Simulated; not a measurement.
# EuSn2Ir (Cmcm): a vacancy on Ir, part 2 of 2

What happens around a vacancy on Ir in EuSn2Ir (Cmcm)? The defect sits in a supercell of 24 host atoms, whose cell is held.

DFT PBEsol, scalar-relativistic, plane waves, PAW. The steps go on from the part before.

## 3. Charge 0, atoms relaxed

Input file input.yaml:

```yaml
crystal:
  lattice:
    - [6.5486733324, 5.474814747, 0.0]
    - [6.5486733324, -5.474814747, 0.0]
    - [4.3657822216, 0.0, -7.4589766543]
  atoms:
    - { symbol: Eu, position: [0.3480157437, 0.4853175896, 0.25], spin: 7.32 }
    - { symbol: Eu, position: [0.6813490771, 0.8186509229, 0.25], spin: 7.32 }
    - { symbol: Eu, position: [0.0146824104, 0.1519842563, 0.25], spin: 7.32 }
    - { symbol: Eu, position: [0.3205993745, 0.1837200644, 0.7505565782], spin: 7.32 }
    - { symbol: Eu, position: [0.654848406, 0.5099407782, 0.7525424083], spin: 7.32 }
    - { symbol: Eu, position: [0.9883117254, 0.8511139495, 0.7412711351], spin: 7.32 }
    - { symbol: Ir, position: [0.3730539427, 0.793612724, 0.75] }
    - { symbol: Ir, position: [0.706387276, 0.1269460573, 0.75] }
    - { symbol: Ir, position: [0.6269460573, 0.206387276, 0.25] }
    - { symbol: Ir, position: [0.9602793906, 0.5397206094, 0.25] }
    - { symbol: Ir, position: [0.293612724, 0.8730539427, 0.25] }
    - { symbol: Sn, position: [0.5376654266, 0.8271712445, 0.9527449933] }
    - { symbol: Sn, position: [0.8658176625, 0.1586541988, 0.9541702678] }
    - { symbol: Sn, position: [0.2072787238, 0.4993200731, 0.9507907534] }
    - { symbol: Sn, position: [0.1290012401, 0.8394954221, 0.0472550067] }
    - { symbol: Sn, position: [0.4623345734, 0.1728287555, 0.0472550067] }
    - { symbol: Sn, position: [0.7950433071, 0.5046882119, 0.0495779742] }
    - { symbol: Sn, position: [0.6728287555, 0.9623345734, 0.5472550067] }
    - { symbol: Sn, position: [0.0046225728, 0.2968816795, 0.543540779] }
    - { symbol: Sn, position: [0.3366852389, 0.6323678608, 0.5497519667] }
    - { symbol: Sn, position: [0.9980313529, 0.6958072102, 0.4468750175] }
    - { symbol: Sn, position: [0.3271712445, 0.0376654266, 0.4527449933] }
    - { symbol: Sn, position: [0.6605045779, 0.3709987599, 0.4527449933] }
basis:
  ecutwfc: 420
  xc_grid: 2
kpoints:
  mp_grid: { grid: [3, 3, 3], shift: [0.0, 0.0, 0.0] }
hamiltonian:
  xc: pbesol
scf:
  occupations: { method: gaussian, width: 0.05 }
  lower_state_search: "off"
output:
  forces: true
  stress: false
  eigenvalues: true
  populations: true
  write_density: true
  write_potential: true
  elf: true
  volumetric_format: npy
magnetization:
  spin_polarized: true
relax:
  adjacent_minimum: "off"
  f_tol: 0.03
  max_steps: 40
```

Started as:

```sh
$ dft run input.yaml --threads 8 --pin off --max-ram 14336MiB --backend cpu --events-out ev --progress --plain --runs-dir out
```

Standard output, cut to the lines that bear on the results:

```text
Warning: RAYON_NUM_THREADS=8 ignored (pool sized by the plan → 8); use --threads N
Eu: projections on atomic orbitals take those of the free atom [Kr 4d10] 4f7 5s2 5p6 5d0 6s2, of charge +0.00 (hamiltonian.pseudopotentials.projection_atoms); the dataset's partial waves leave at most 1.0e-3 of an orbital's norm unspanned inside its sphere
[...]
Pseudopotentials: kind: paw
Pseudopotential: Eu, paw, valence charge 17, recommended cutoff 420 eV (normal), Eu.paw
Pseudopotential: Ir, paw, valence charge 17, recommended cutoff 420 eV (normal), Ir.paw
Pseudopotential: Sn, paw, valence charge 14, recommended cutoff 420 eV (normal), Sn.paw
Functional definition: PBEsol
[...]
Crystal: 23 atoms, lattice volume = 534.850 Å³
Basis set: ecut = 420 eV, 10429 PW (Γ), exchange–correlation on 120×120×120 points (8 copies of the dense FFT grid, shifted against one another)
[...]
spin=Collinear: Kerker preconditioning applied to the charge; magnetization (m = ρ↑ − ρ↓) channel mixes plain (no charge-response kernel on spin).
[...]
spin-set hold released at iteration 7 (site moments contracting): the magnetisation degrees of freedom join the quasi-Newton model from the next iteration; the mixer history was flushed
[...]
relax step   1: F+E_penalty+E_count = -182392.98933917 eV  Δ(F+E_penalty+E_count) = +0.000e0 eV  max|allowed force component| = 6.083e-1 eV/Å  Δτ_max = 0.0000 Å  (24 SCF iters, dr2 threshold 2.25e-5 eV, accepted)
[...]
Starting moments: Σ|m| = 43.92 μB on 6 of 23 sites; this step starts from the density that it was given
[...]
spin=Collinear: Kerker preconditioning applied to the charge; magnetization (m = ρ↑ − ρ↓) channel mixes plain (no charge-response kernel on spin).
[...]
SCF iter  16: F=—  HF=-182393.039269 eV  |F-HF|=—  |Δ(HF+E_count)|=   5.88e-4  Δρ=7.58e-4 (↑7.58e-4 ↓8.46e-5)  dr2=3.70e-3  dr2_m=7.22e-4  M=41.351 μB ∫|m|=42.244 μB  β_m=0.29  ethr=1.46e-6  ⟨swp⟩=2.3  Hψ=7058  notcnv=0  defer=992
```

## 4. The output, continued: V_Ir, charge +0, atoms relaxed at the host's cell

Output, continued, cut to the lines that bear on the results:

```text
SCF iter  17: F=—  HF=-182393.039130 eV  |F-HF|=—  |Δ(HF+E_count)|=   1.39e-4  Δρ=3.71e-4 (↑3.71e-4 ↓6.95e-5)  dr2=9.54e-4  dr2_m=1.81e-4  M=41.344 μB ∫|m|=42.238 μB  β_m=0.26  ethr=1.04e-6  ⟨swp⟩=2.4  Hψ=6297  notcnv=0  defer=994
[...]
relax step   2: F+E_penalty+E_count = -182393.03907242 eV  Δ(F+E_penalty+E_count) = -4.973e-2 eV  max|allowed force component| = 5.451e-1 eV/Å  Δτ_max = 0.1742 Å  (21 SCF iters, dr2 threshold 2.31e-5 eV, accepted)
[...]
relax step   3: F+E_penalty+E_count = -182393.19671475 eV  Δ(F+E_penalty+E_count) = -1.576e-1 eV  max|allowed force component| = 6.765e-2 eV/Å  Δτ_max = 0.0820 Å  (17 SCF iters, dr2 threshold 1.86e-5 eV, accepted)
[...]
relax step   4: F+E_penalty+E_count = -182393.19950074 eV  Δ(F+E_penalty+E_count) = -2.786e-3 eV  max|allowed force component| = 1.120e-2 eV/Å  Δτ_max = 0.0190 Å  (15 SCF iters, accepted)
SCF converged after 15 iterations
Magnetization: 41.3908 μB (198.1954 up, 156.8046 down)
Absolute magnetization: 42.2393 μB (∫|ρ↑−ρ↓|, with the PAW one-centre terms)
Spin contamination: 0.4177 ħ² per cell (⟨S²⟩ above its minimum at these occupations)
[...]
Free energy (F): -182393.199501 eV
[...]
E sigma→0 (E₀):  -182393.189071 eV
Entropy (-TS):   -0.020859 eV (-0.907 meV/atom)
Fermi energy:    14.339287 eV
[...]
--- Forces (eV/Å), atoms counted from 1 ---
  atom   1  Eu     0.00177841    -0.00380661     0.00011415
  atom   2  Eu     0.00087880    -0.00312251    -0.00032721
  atom   3  Eu    -0.00378610    -0.00215874     0.00032072
  atom   4  Eu    -0.00226472    -0.00266356    -0.00081166
  atom   5  Eu    -0.00090726     0.00638122     0.00119155
  atom   6  Eu     0.00270827     0.00580049    -0.00120139
  atom   7  Ir     0.00770301    -0.00456475    -0.00005041
  atom   8  Ir    -0.00293399    -0.01119835     0.00485709
[...]
--- Band table (eV; the first three rows and the last of 28) ---
```

## 5. More of the same log: V_Ir, charge +0, atoms relaxed at the host's cell

Output, continued:

```text
  k-point 0 ↑: bands = ["-77.3147", "-77.3141", "-77.2567", "-77.2479", "-77.2475", "-34.2826", "-34.2819", "-34.2491", "-34.2354", "-34.2349", "-34.2143", "-34.2136", "-34.1385", "-34.1378", "-34.1221", "-34.1105", "-34.1099", "-34.0761", "-34.0456", "-34.0450", "-26.8657", "-26.8262", "-26.8239", "-26.7671", "-26.7380", "-26.7367", "-7.0187", "-7.0183", "-7.0046", "-6.9979", "-6.9896", "-6.9759", "-6.9698", "-6.9698", "-6.9658", "-6.9626", "-6.9609", "-6.9585", "-6.9458", "-6.9442", "-6.9416", "-6.9359", "-6.9345", "-6.9305", "-6.9289", "-6.9240", "-6.9200", "-6.9110", "-6.9092", "-6.9069", "-6.9031", "-6.9013", "-6.8984", "-6.8963", "-6.8911", "-6.8880", "-6.8832", "-6.8764", "-6.8661", "-6.8626", "-6.8623", "-6.8571", "-6.8529", "-6.8405", "-6.8400", "-6.8379", "-6.8335", "-6.8296", "-6.8235", "-6.8123", "-6.8123", "-6.8074", "-6.8065", "-6.8049", "-6.8015", "-6.7980", "-6.7950", "-6.7868", "-6.7848", "-6.7728", "-6.7654", "-6.7406", "-6.7363", "-6.7336", "-6.7267", "-6.7255", "-5.7498", "-5.6847", "-5.6622", "-5.6588", "-5.6494", "-5.6034", "-5.5949", "-5.5846", "-5.5633", "-5.5509", "-5.5504", "-5.5256", "-5.5092", "-5.5059", "-5.4842", "-5.4764", "-5.4645", "-5.4594", "3.6405", "5.4594", "5.5099", "5.8644", "5.9053", "6.1352", "6.5289", "6.6158", "6.8224", "6.8816", "6.9395", "9.0071", "9.5450", "9.5779", "9.8195", "9.9015", "10.2137", "10.2855", "10.3085", "10.4324", "10.5498", "10.5963", "10.6006", "10.7416", "10.9643", "11.2590", "11.3300", "11.4376", "11.5444", "11.5580", "11.6820", "11.7111", "11.7583", "11.8057", "11.8512", "11.8710", "12.0568", "12.2340", "12.2601", "12.2930", "12.4097", "12.5894", "12.6457", "12.6530", "12.6916", "13.1335", "13.2762", "13.2993", "13.5219", "13.7471", "13.7973", "13.8386", "13.8417", "13.8936", "13.8994", "13.9199", "13.9447", "13.9560", "13.9587", "13.9898", "14.0013", "14.0055", "14.0203", "14.0214", "14.0382", "14.0406", "14.0417", "14.0445", "14.0523", "14.0577", "14.0602", "14.0618", "14.0781", "14.0837", "14.0847", "14.0867", "14.0967", "14.0987", "14.1073", "14.1125", "14.1141", "14.1237", "14.1315", "14.1457", "14.1516", "14.1606", "14.1633", "14.1768", "14.1985", "14.2090", "14.2323", "14.2331", "14.2753", "14.2940", "14.4405", "14.5124", "14.6039", "15.0358", "15.0778", "15.1024", "15.1526", "15.3483", "15.4796", "15.5418", "15.6957", "15.8218", "15.8773", "16.3686", "16.4524", "16.4692", "16.5228", "16.6289", "16.6777", "16.8962", "16.9698", "17.2689", "17.3985", "17.4431", "17.7521", "17.8609", "18.0448", "18.0674", "18.1264", "18.2955", "18.4371", "18.4391", "18.6273", "18.8774", "18.9250", "18.9317", "19.0374", "19.0934", "19.1520", "19.2179", "19.3087", "19.7204"]
[... 3 lines left out ...]
--- Relaxed structure (4 steps of the walk, 4 accepted, 0 SCFs on fresh bases) ---
  F+E_penalty+E_count = -182393.19950074 eV   max|allowed force component| = 1.120e-2 eV/Å
  atoms:
    - { symbol: Eu, position: [0.35254677969885473, 0.48778840783521754, 0.24921426927868562] }
    - { symbol: Eu, position: [0.6835189749327668, 0.816621189452805, 0.24943598765483915] }
    - { symbol: Eu, position: [0.012358821186520874, 0.14769873984673249, 0.24987751038946596] }
    - { symbol: Eu, position: [0.30581296485304654, 0.19441513708654115, 0.7494954499708846] }
    - { symbol: Eu, position: [0.6530378002189872, 0.5183689680351098, 0.7513635142606553] }
    - { symbol: Eu, position: [0.9817817092953326, 0.8470925233642285, 0.7477302435466002] }
    - { symbol: Ir, position: [0.3691298402676286, 0.7934335598782472, 0.7536103837304646] }
    - { symbol: Ir, position: [0.7067321175901844, 0.13078257424304518, 0.7454872334414966] }
    - { symbol: Ir, position: [0.626396248328667, 0.2092756675146224, 0.2436676420420657] }
    - { symbol: Ir, position: [0.963372593901736, 0.5368445894070218, 0.24963602417771769] }
    - { symbol: Ir, position: [0.29098616172318975, 0.8738003713867237, 0.2552588321751308] }
    - { symbol: Sn, position: [0.5330530271690672, 0.8330567717591197, 0.9531986952058494] }
    - { symbol: Sn, position: [0.8749251932402706, 0.15906170538139036, 0.9481485134395593] }
    - { symbol: Sn, position: [0.20857079789744914, 0.4895761616867742, 0.9520625498247963] }
    - { symbol: Sn, position: [0.1275453790652738, 0.8382874032037942, 0.0507131360250205] }
    - { symbol: Sn, position: [0.46377482506163664, 0.17078357462031704, 0.04493769218302664] }
    - { symbol: Sn, position: [0.8052431031903757, 0.5039671203675744, 0.0400235090253704] }
    - { symbol: Sn, position: [0.6670609849634838, 0.9669867977232994, 0.5457379922251228] }
    - { symbol: Sn, position: [0.010628931424625926, 0.2916014358191332, 0.5470787017324213] }
    - { symbol: Sn, position: [0.34112793819394227, 0.6252157632571524, 0.5508289716078681] }
    - { symbol: Sn, position: [0.9961693644400795, 0.6951314345474666, 0.45908115897651713] }
    - { symbol: Sn, position: [0.3293805943754976, 0.03635095890226031, 0.454053797515974] }
    - { symbol: Sn, position: [0.661916652681383, 0.3725207312814228, 0.448435071770468] }
--- Löwdin populations: 23 sites ---
  site symbol       q [e]    m [muB]
     0     Eu     17.2221     6.9411
     1     Eu     17.1985     6.9396
     2     Eu     17.2221     6.9412
     3     Eu     17.1478     6.9800
     4     Eu     17.1975     6.9499
     5     Eu     17.1980     6.9496
     6     Ir     16.7621    -0.0438
     7     Ir     16.7621    -0.0438
     8     Ir     16.7730    -0.0564
     9     Ir     16.7759    -0.0699
    10     Ir     16.7730    -0.0563
    11     Sn     13.8948    -0.0053
    12     Sn     13.9222     0.0000
    13     Sn     13.9231     0.0026
    14     Sn     13.9033    -0.0141
    15     Sn     13.8902    -0.0099
    16     Sn     13.8986    -0.0142
    17     Sn     13.8950    -0.0053
    18     Sn     13.9231     0.0025
    19     Sn     13.9222    -0.0001
    20     Sn     13.8986    -0.0142
    21     Sn     13.8903    -0.0100
    22     Sn     13.9033    -0.0142
  spilling = 0.003108 (of n_electrons = 355.000000)
```

It took 22 min on 8 threads of Arm Neoverse N1, shared host; peak memory 6.2 GiB.

The steps of the relaxation:

```csv
step,energy from step 1 (eV/cell),largest force component (eV/Å)
1,0.0000,0.6083
2,-0.0497,0.5451
3,-0.2074,0.0677
4,-0.2102,0.0112
```

Step 1 is the start.

Largest move: Eu4, 0.14 Å.

It ends with free energy -182393.200 eV, no gap on the mesh, cell moment 41.39 μB.

Density in a lattice plane of the grid's cell (edges 8.54 and 8.64 Å, at 0.148 of the third edge), which holds Eu and Ir and Sn.

Ten even steps from '0' (0.06 e/Å³) to '9' (14.27 e/Å³):
```
000000000000000000015951
000000000000000000001441
000000110000000000000000
000000343100000243100000
000000255200000256410000
000000012100000035520000
000000000000000001210000
000000000000000000000000
000000000000000000000000
000000000000000000000000
000000000000000000000000
000000000000000000000000
100000000000001100000001
531000000000013320000014
972000000000002431000014
452000000000000121000001
011000000000000000000000
000000000134200000000000
000000000048610000000000
000000000013310000014410
```
Columns run along the first of these edges and rows up along the second, over one cell in 24 and 20 even steps from the bottom left corner. Atoms in the plane (fractional): Eu at (0.01, 0.25), Ir at (0.71, 0.75), Sn at (0.87, 0.95).

ELF in the same plane.

Ten even steps from '0' (0.00) to '9' (0.78):
```
475200012444333444320002
464113442134555444432002
454138998413543454444334
443139989941344788634444
332127977972244875863444
443212799972144577874444
444421146641134346753454
444543211100124444433554
444555543211123344434565
555555444543233333333345
234554444455444444321011
211244443345434444420123
973124443345446544431389
698301333344457874431599
039711233344347886442398
879821243334444675443159
899621344333344443444214
133201454300134444544442
421001354300023344333345
663111245431023333320024
```
Columns run along the first of these edges and rows up along the second, over one cell in 24 and 20 even steps from the bottom left corner. Atoms in the plane (fractional): Eu at (0.01, 0.25), Ir at (0.71, 0.75), Sn at (0.87, 0.95).

Both are smooth fields of the valence electrons: close to the nuclei they are not physical.

Spin density (up less down) in a lattice plane of the grid's cell (edges 8.54 and 8.64 Å, at 0.148 of the third edge), which holds Eu and Ir and Sn.

Values in e/Å³, 12 rows by 12 columns:
```
 0.00  0.01  0.02  0.04  0.02  0.01  0.00  0.00  0.00  0.00  0.00  0.00
 0.00  0.01  0.05  0.91  0.56  0.02  0.00  0.00 -0.01  0.00  0.00  0.00
 0.00  0.01  0.03  1.34  5.61  0.15  0.01  0.00 -0.01 -0.01  0.00  0.00
 0.00  0.00  0.01  0.05  0.31  0.08  0.01  0.00  0.00 -0.01 -0.01  0.00
 0.00  0.00  0.00  0.01  0.01  0.01  0.00  0.00  0.00  0.00  0.00  0.00
 0.01  0.00  0.00  0.00  0.00  0.00  0.00  0.00  0.00  0.00  0.00  0.00
 0.02  0.01  0.00  0.00  0.00  0.00  0.00  0.00  0.00  0.00  0.01  0.02
 1.19  0.08  0.01  0.00  0.00  0.00  0.00 -0.01  0.00  0.00  0.02  0.31
15.25  2.04  0.02  0.00  0.00  0.00  0.00 -0.01 -0.01  0.00  0.01  0.46
 0.67  0.70  0.03  0.01  0.00  0.00  0.00  0.00  0.00  0.00  0.01  0.03
 0.02  0.03  0.02  0.01  0.00  0.00  0.00  0.00  0.00  0.00  0.00  0.01
 0.00  0.01  0.01  0.01  0.00  0.00  0.00  0.00  0.00  0.00  0.00  0.00
```
Columns run along the first of these edges and rows up along the second, over one cell in 12 and 12 even steps from the bottom left corner. Atoms in the plane (fractional): Eu at (0.01, 0.25), Ir at (0.71, 0.75), Sn at (0.87, 0.95).

The highest ELF values outside the cores: 0.63 beside Sn, off the lines to its neighbours, 1.5 Å from Sn; 0.46 between the atoms, 1.5 Å from Sn.

## 6. The neighbours

| state | neighbours of the first change | largest move from the ideal sites (Å) | cell moment (μB) | gap on the mesh (eV) |
| --- | --- | --- | --- | --- |
| ideal sites | 2 Sn at 2.73, 4 Sn at 2.75, 1 Eu at 3.05, 2 Eu at 3.26 Å |  | 41.21 |  |
| charge 0 | 2 Sn at 2.65, 1 Sn at 2.74, 1 Sn at 2.75, 2 Sn at 2.76, 1 Eu at 2.91, 1 Eu at 3.24, 1 Eu at 3.25 Å | 0.15 | 41.39 | none |

## 7. Results

This closing draws on all 2 parts.

```
                 quantity    value
formation energy, neutral  1.43 eV
    largest move, neutral   0.15 Å
```

With atoms taken from and given to the elements' standard states, the neutral defect costs 1.43 eV; that is one limit of the chemical potentials, and it holds no correction for gases. In the neutral cell the 9 nearest neighbours move in by 0.04 Å on average. A cell of 24 atoms is small: the defect feels its images, and no test of size was made. No Hubbard term acts on the 4f shell of Eu, so its valence, moment and levels hold for this functional alone. The electronic state reached may lie above the lowest one, which would shift these energies. Spin–orbit coupling is left out.
